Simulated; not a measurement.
**C2H10AlAs: single points with varied inputs**

Aim: run C2H10AlAs under a spread of inputs, and see what each costs and gives.

Program: an electronic-structure code, Gaussian basis. Level of theory: the settings change from run to run. These are calculated values, not measurements.

### 1 The relaxed structure

An earlier PBE0-D4 in a triple-zeta def2 set relaxation fixed the geometry.

SMILES `[CH3][AlH-]([CH3])[AsH3+]`, 14 atoms, charge 0, spin multiplicity 1.

Atoms are counted from 1 here; the program's logs count them from 0.

Bond lengths: C1–Al2 1.971 Å, C1–H5 1.094 Å, C1–H6 1.096 Å, C1–H7 1.094 Å, Al2–C3 1.971 Å, Al2–As4 2.675 Å, Al2–H8 1.605 Å, C3–H9 1.096 Å, C3–H10 1.094 Å, C3–H11 1.095 Å, As4–H12 1.509 Å, As4–H13 1.511 Å, As4–H14 1.509 Å. Angles: Al2–C1–H5 112.8°, Al2–C1–H6 109.7°, Al2–C1–H7 112.9°, H5–C1–H6 106.6°, H5–C1–H7 107.9°, H6–C1–H7 106.6°, C1–Al2–C3 119.7°, C1–Al2–As4 98.8°, C1–Al2–H8 118.1°, C3–Al2–As4 98.9°, C3–Al2–H8 118.0°, As4–Al2–H8 92.7°, Al2–C3–H9 109.7°, Al2–C3–H10 112.9°, Al2–C3–H11 112.7°, H9–C3–H10 106.6°, H9–C3–H11 106.6°, H10–C3–H11 107.9° and more.

### 2 wB97/x2c-TZVPPall

Options: atoms shaken by 0.08 Å, finite nuclei.

File in.yaml:

```yaml
crystal:
  periodic: [false, false, false]
  atoms:
    - {symbol: C, position_ang: [-0.943532, 0.914794, -1.300248]}
    - {symbol: Al, position_ang: [-0.502000, 0.696591, 0.483211]}
    - {symbol: C, position_ang: [1.492447, 1.124114, 0.999491]}
    - {symbol: As, position_ang: [-0.171844, -2.034123, 0.025368]}
    - {symbol: H, position_ang: [-0.518351, 1.003333, -2.073012]}
    - {symbol: H, position_ang: [-1.315472, 2.320045, -1.317432]}
    - {symbol: H, position_ang: [-1.963102, 0.652934, -1.404904]}
    - {symbol: H, position_ang: [-1.583946, 0.390714, 1.641656]}
    - {symbol: H, position_ang: [1.564797, 2.029171, 1.261359]}
    - {symbol: H, position_ang: [1.871872, 0.419884, 1.966554]}
    - {symbol: H, position_ang: [2.082500, 0.635046, 0.165615]}
    - {symbol: H, position_ang: [0.355944, -2.980015, 1.168574]}
    - {symbol: H, position_ang: [0.701792, -2.553525, -1.100062]}
    - {symbol: H, position_ang: [-1.548905, -2.789593, -0.444760]}
basis:
  gaussian: {orbitals: x2c-TZVPPall, nuclear_model: gaussian}
hamiltonian: {xc: {name: wB97}}
output: {forces: true}
```

The run is started by

```
dft run in.yaml --threads 4 --pin off --events-out ev --progress --plain --max-ram 11315MiB
```

Output, cut to the lines that bear on the results:

```text
Functional definition: wB97
  name "wB97"
  cite "Chai & Head-Gordon, J. Chem. Phys. 128, 084106 (2008) doi:10.1063/1.2834918"
  cite "Becke, J. Chem. Phys. 107, 8554 (1997) doi:10.1063/1.475007"
[...]
  # The coefficients of nought are those of the uniform gas.
[...]
      + integral(e_c_pw_opposite_spin*poly(b97_u_opposite, 1, cos1, cos2, cos3, cos4))
1604 factors; their error is unknown
535 factors; integrals over basis functions are off by at most 2.7e-5 eV
[...]
mean field -70367.25007450 eV, -2585.9487436028 hartree, gradient 5.5e-5 eV, S^2 0.000000; 0 other end points of the search recorded, 0 dependent functions left out
[...]
reference -70367.25006059 eV, -2585.9487430915 hartree; 34, 34 occupied and 258, 258 virtual orbitals, 1604 factors
Total energy: -70367.25006059 eV, -2585.9487430915 hartree
Relativity: scalar
Atom 0 at    -0.943532     0.914794    -1.300248 Å, force    -7.610994     4.860822     9.717347 eV/Å
Atom 1 at    -0.502000     0.696591     0.483211 Å, force     2.259171    -0.361371     2.027126 eV/Å
Atom 2 at     1.492447     1.124114     0.999491 Å, force    -1.181999   -10.973442    -0.098410 eV/Å
Atom 3 at    -0.171844    -2.034123     0.025368 Å, force    -0.967597    -1.294443     0.195451 eV/Å
Atom 4 at    -0.518351     1.003333    -2.073012 Å, force     6.537066     0.274962   -11.128067 eV/Å
Atom 5 at    -1.315472     2.320045    -1.317432 Å, force     1.198462    -3.764594     0.604565 eV/Å
Atom 6 at    -1.963102     0.652934    -1.404904 Å, force    -1.211588    -0.970348    -0.645387 eV/Å
Atom 7 at    -1.583946     0.390714     1.641656 Å, force     0.052878     0.248477    -0.379464 eV/Å
Atom 8 at     1.564797     2.029171     1.261359 Å, force     1.441198     7.338759     1.487941 eV/Å
Atom 9 at     1.871872     0.419884     1.966554 Å, force    -1.266826     1.994862    -2.398449 eV/Å
Atom 10 at     2.082500     0.635046     0.165615 Å, force    -0.289389     1.504876     0.679376 eV/Å
Atom 11 at     0.355944    -2.980015     1.168574 Å, force    -0.582899     0.459885    -1.034113 eV/Å
Atom 12 at     0.701792    -2.553525    -1.100062 Å, force    -0.167026    -0.009384     0.254067 eV/Å
Atom 13 at    -1.548905    -2.789593    -0.444760 Å, force     1.789543     0.690937     0.718016 eV/Å
Dipole moment:    -0.047748    -0.461451    -0.268447 e Å
```

Run time: 5.5 s. Hardware: 4 threads of Intel Xeon 6975P-C, shared host; peak memory 0.72 GiB.

Largest force 13.266 eV/Å, dipole 2.57 D.

### 3 CAM-B3LYP/ANO-RCC-VTZP

Options: atoms shaken by 0.08 Å, D4 dispersion.

File in.yaml:

```yaml
crystal:
  periodic: [false, false, false]
  atoms:
    - {symbol: C, position_ang: [-1.085585, 1.118391, -1.162693]}
    - {symbol: Al, position_ang: [-0.319436, 0.636722, 0.452847]}
    - {symbol: C, position_ang: [1.375524, 0.965294, 0.954657]}
    - {symbol: As, position_ang: [-0.112811, -2.140343, 0.001724]}
    - {symbol: H, position_ang: [-0.318853, 1.112734, -2.066486]}
    - {symbol: H, position_ang: [-1.105263, 2.212278, -1.309104]}
    - {symbol: H, position_ang: [-2.009622, 0.610215, -1.469997]}
    - {symbol: H, position_ang: [-1.522269, 0.542806, 1.743143]}
    - {symbol: H, position_ang: [1.566249, 1.860737, 1.170285]}
    - {symbol: H, position_ang: [1.758151, 0.384851, 1.709597]}
    - {symbol: H, position_ang: [2.234834, 0.773093, 0.007567]}
    - {symbol: H, position_ang: [0.172595, -2.953236, 1.028042]}
    - {symbol: H, position_ang: [0.628087, -2.621516, -0.994183]}
    - {symbol: H, position_ang: [-1.488809, -2.802356, -0.431918]}
basis:
  gaussian: {orbitals: ANO-RCC-VTZP}
hamiltonian: {xc: {name: CAM-B3LYP}, dispersion: d4}
output: {forces: true}
```

Same command.

Output, cut to the lines that bear on the results:

```text
Functional definition: CAM-B3LYP
  name "CAM-B3LYP"
  cite "Yanai, Tew & Handy, Chem. Phys. Lett. 393, 51 (2004) doi:10.1016/j.cplett.2004.06.011"
  cite "Iikura, Tsuneda, Yanai & Hirao, J. Chem. Phys. 115, 3540 (2001) doi:10.1063/1.1383587"
  cite "Becke, Phys. Rev. A 38, 3098 (1988) doi:10.1103/PhysRevA.38.3098"
  cite "Lee, Yang & Parr, Phys. Rev. B 37, 785 (1988) doi:10.1103/PhysRevB.37.785"
  cite "Vosko, Wilk & Nusair, Can. J. Phys. 58, 1200 (1980) doi:10.1139/p80-159"
[...]
  # Exact exchange under (alpha + beta erf(omega r))/r, Becke's under what is left of 1/r.
[...]
1888 factors; their error is unknown
602 factors; integrals over basis functions are off by at most 1.2e-5 eV
[...]
mean field -70367.47045871 eV, -2585.9568425729 hartree, gradient 4.5e-5 eV, S^2 0.000000; 0 other end points of the search recorded, 0 dependent functions left out
[...]
Atom 4 at    -0.318853     1.112734    -2.066486 Å, force    -1.203011    -1.175164     1.448470 eV/Å
Atom 5 at    -1.105263     2.212278    -1.309104 Å, force    -1.129795    -0.033897     0.823238 eV/Å
Atom 6 at    -2.009622     0.610215    -1.469997 Å, force     0.250241     0.532852    -0.013827 eV/Å
Atom 7 at    -1.522269     0.542806     1.743143 Å, force     1.063563    -0.076623    -0.997583 eV/Å
Atom 8 at     1.566249     1.860737     1.170285 Å, force     1.358248     7.468804     1.896970 eV/Å
Atom 9 at     1.758151     0.384851     1.709597 Å, force     0.774065    -1.493917     1.927421 eV/Å
Atom 10 at     2.234834     0.773093     0.007567 Å, force    -2.492465     0.375467     2.390586 eV/Å
Atom 11 at     0.172595    -2.953236     1.028042 Å, force     1.067376    -2.878783     3.221264 eV/Å
Atom 12 at     0.628087    -2.621516    -0.994183 Å, force     2.761445    -1.948805    -3.437314 eV/Å
Atom 13 at    -1.488809    -2.802356    -0.431918 Å, force     1.258229     0.526864     0.409410 eV/Å
Dipole moment:     0.340008    -0.639057    -0.277627 e Å
```

It took 13 s on 4 threads of Intel Xeon 6975P-C, shared host; peak memory 1.7 GiB.

Largest force 8.520 eV/Å, dipole 3.72 D.

### 4 PBE0-DH/cc-pVDZ

File in.yaml:

```yaml
crystal:
  periodic: [false, false, false]
  atoms:
    - {symbol: C, position_ang: [-1.053024, 1.177111, -1.277002]}
    - {symbol: Al, position_ang: [-0.377817, 0.614698, 0.487598]}
    - {symbol: C, position_ang: [1.499884, 0.968736, 0.972269]}
    - {symbol: As, position_ang: [-0.201412, -2.016910, 0.040279]}
    - {symbol: H, position_ang: [-0.341435, 0.980236, -2.084937]}
    - {symbol: H, position_ang: [-1.234830, 2.258300, -1.275302]}
    - {symbol: H, position_ang: [-2.002551, 0.701563, -1.540972]}
    - {symbol: H, position_ang: [-1.440125, 0.419496, 1.675424]}
    - {symbol: H, position_ang: [1.620319, 2.025674, 1.237540]}
    - {symbol: H, position_ang: [1.832144, 0.389469, 1.839087]}
    - {symbol: H, position_ang: [2.193697, 0.771164, 0.149041]}
    - {symbol: H, position_ang: [0.251222, -2.923533, 1.158655]}
    - {symbol: H, position_ang: [0.686557, -2.604842, -1.031401]}
    - {symbol: H, position_ang: [-1.445728, -2.790361, -0.321579]}
basis:
  gaussian: {orbitals: cc-pVDZ}
hamiltonian: {xc: {name: PBE0-DH}}
output: {forces: true}
```

Launched as before.

Output, cut to the lines that bear on the results:

```text
Functional definition: PBE0-DH
  name "PBE0-DH"
  cite "Brémond & Adamo, J. Chem. Phys. 135, 024106 (2011) doi:10.1063/1.3604569"
  cite "Perdew, Burke & Ernzerhof, Phys. Rev. Lett. 77, 3865 (1996) doi:10.1103/PhysRevLett.77.3865"
[...]
1200 factors; integrals over basis functions are off by at most 1.0e-3 eV
[...]
mean field -69655.12144857 eV, -2559.7784992977 hartree, gradient 3.4e-6 eV, S^2 0.000000; 0 other end points of the search recorded, 0 dependent functions left out
16 core orbitals not correlated: weight in the atoms' cores, before any rotation towards them, 1.000 or more for the frozen orbitals, at most 0.000 for the correlated occupied ones
reference -69655.12147054 eV, -2559.7785001053 hartree; 18, 18 occupied and 89, 89 virtual orbitals, 1200 factors
second order -17.55144625 eV of doubles, -0.00000000 eV of singles
[...]
Atom 4 at    -0.341435     0.980236    -2.084937 Å, force     0.133244    -0.025725    -0.152162 eV/Å
Atom 5 at    -1.234830     2.258300    -1.275302 Å, force    -0.034241     0.192061    -0.002133 eV/Å
Atom 6 at    -2.002551     0.701563    -1.540972 Å, force    -0.177042    -0.076317    -0.050447 eV/Å
Atom 7 at    -1.440125     0.419496     1.675424 Å, force    -0.035433    -0.002300     0.039982 eV/Å
Atom 8 at     1.620319     2.025674     1.237540 Å, force     0.022482     0.187119     0.048834 eV/Å
Atom 9 at     1.832144     0.389469     1.839087 Å, force     0.065161    -0.095823     0.164156 eV/Å
Atom 10 at     2.193697     0.771164     0.149041 Å, force     0.130225    -0.024527    -0.150581 eV/Å
Atom 11 at     0.251222    -2.923533     1.158655 Å, force    -0.013419     0.044403    -0.027181 eV/Å
Atom 12 at     0.686557    -2.604842    -1.031401 Å, force    -0.026509     0.041098     0.035939 eV/Å
Atom 13 at    -1.445728    -2.790361    -0.321579 Å, force     0.030541     0.043849     0.013764 eV/Å
Dipole moment:     0.122034    -0.686246    -0.202561 e Å
```

Wall time 3 s (4 threads of Intel Xeon 6975P-C, shared host); peak memory 0.48 GiB.

Largest force 0.221 eV/Å, dipole 3.49 D.

### 5 B2GP-PLYP/STO-3G

This run has charge -1, multiplicity 2, atoms shaken by 0.08 Å.

File in.yaml:

```yaml
crystal:
  periodic: [false, false, false]
  atoms:
    - {symbol: C, position_ang: [-1.135611, 1.201397, -1.348508]}
    - {symbol: Al, position_ang: [-0.322033, 0.498546, 0.459486]}
    - {symbol: C, position_ang: [1.494944, 0.860491, 0.903275]}
    - {symbol: As, position_ang: [-0.200316, -1.980048, 0.139992]}
    - {symbol: H, position_ang: [-0.314767, 1.002907, -2.200041]}
    - {symbol: H, position_ang: [-1.290776, 2.388565, -1.325053]}
    - {symbol: H, position_ang: [-1.966361, 0.780860, -1.588769]}
    - {symbol: H, position_ang: [-1.340399, 0.427451, 1.644759]}
    - {symbol: H, position_ang: [1.661553, 2.217983, 1.190538]}
    - {symbol: H, position_ang: [1.866104, 0.488641, 1.715170]}
    - {symbol: H, position_ang: [2.170676, 0.737874, 0.143810]}
    - {symbol: H, position_ang: [0.314615, -2.742103, 1.112751]}
    - {symbol: H, position_ang: [0.634119, -2.629188, -1.073146]}
    - {symbol: H, position_ang: [-1.495900, -2.860281, -0.440107]}
basis:
  gaussian: {orbitals: STO-3G}
total_charge: -1
magnetization: {spin_polarized: true, initial_magnetization: 1}
hamiltonian: {xc: {name: B2GP-PLYP}}
output: {forces: true}
```

The command is unchanged.

Output, cut to the lines that bear on the results:

```text
Functional definition: B2GP-PLYP
  name "B2GP-PLYP"
  cite "Karton, Tarnopolsky, Lamère, Schatz & Martin, J. Phys. Chem. A 112, 12868 (2008) doi:10.1021/jp801805p"
  cite "Becke, Phys. Rev. A 38, 3098 (1988) doi:10.1103/PhysRevA.38.3098"
  cite "Lee, Yang & Parr, Phys. Rev. B 37, 785 (1988) doi:10.1103/PhysRevB.37.785"
[...]
549 factors; integrals over basis functions are off by at most 7.8e-5 eV
[...]
mean field -68849.35417771 eV, -2530.1670982625 hartree, gradient 8.2e-6 eV, S^2 0.766860; 0 other end points of the search recorded, 0 dependent functions left out
16 core orbitals not correlated: weight in the atoms' cores, before any rotation towards them, 0.999 or more for the frozen orbitals, at most 0.000 for the correlated occupied ones
reference -68849.35428251 eV, -2530.1671021137 hartree; 19, 18 occupied and 12, 13 virtual orbitals, 549 factors
[...]
Atom 4 at    -0.314767     1.002907    -2.200041 Å, force    -2.494143     0.563074     2.035049 eV/Å
Atom 5 at    -1.290776     2.388565    -1.325053 Å, force     0.280126    -3.137067    -0.189068 eV/Å
Atom 6 at    -1.966361     0.780860    -1.588769 Å, force    -6.904764    -3.481843    -2.170935 eV/Å
Atom 7 at    -1.340399     0.427451     1.644759 Å, force     0.865879     0.803818    -0.801230 eV/Å
Atom 8 at     1.661553     2.217983     1.190538 Å, force    -0.760185    -5.375309    -1.282761 eV/Å
Atom 9 at     1.866104     0.488641     1.715170 Å, force     2.633937    -3.454402     6.292435 eV/Å
Atom 10 at     2.170676     0.737874     0.143810 Å, force     2.357306    -0.643518    -2.743533 eV/Å
Atom 11 at     0.314615    -2.742103     1.112751 Å, force     1.673265    -1.605867     2.082725 eV/Å
Atom 12 at     0.634119    -2.629188    -1.073146 Å, force    -0.933252    -0.278676     0.160012 eV/Å
Atom 13 at    -1.495900    -2.860281    -0.440107 Å, force    -1.200523    -1.765801    -1.828781 eV/Å
Dipole moment:     0.334166     0.002379     0.095199 e Å
```

It took 1.6 s on 4 threads of Intel Xeon 6975P-C, shared host.

Largest force 12.089 eV/Å, ⟨S²⟩ 0.767.

(Continued in part 2 of 2.)
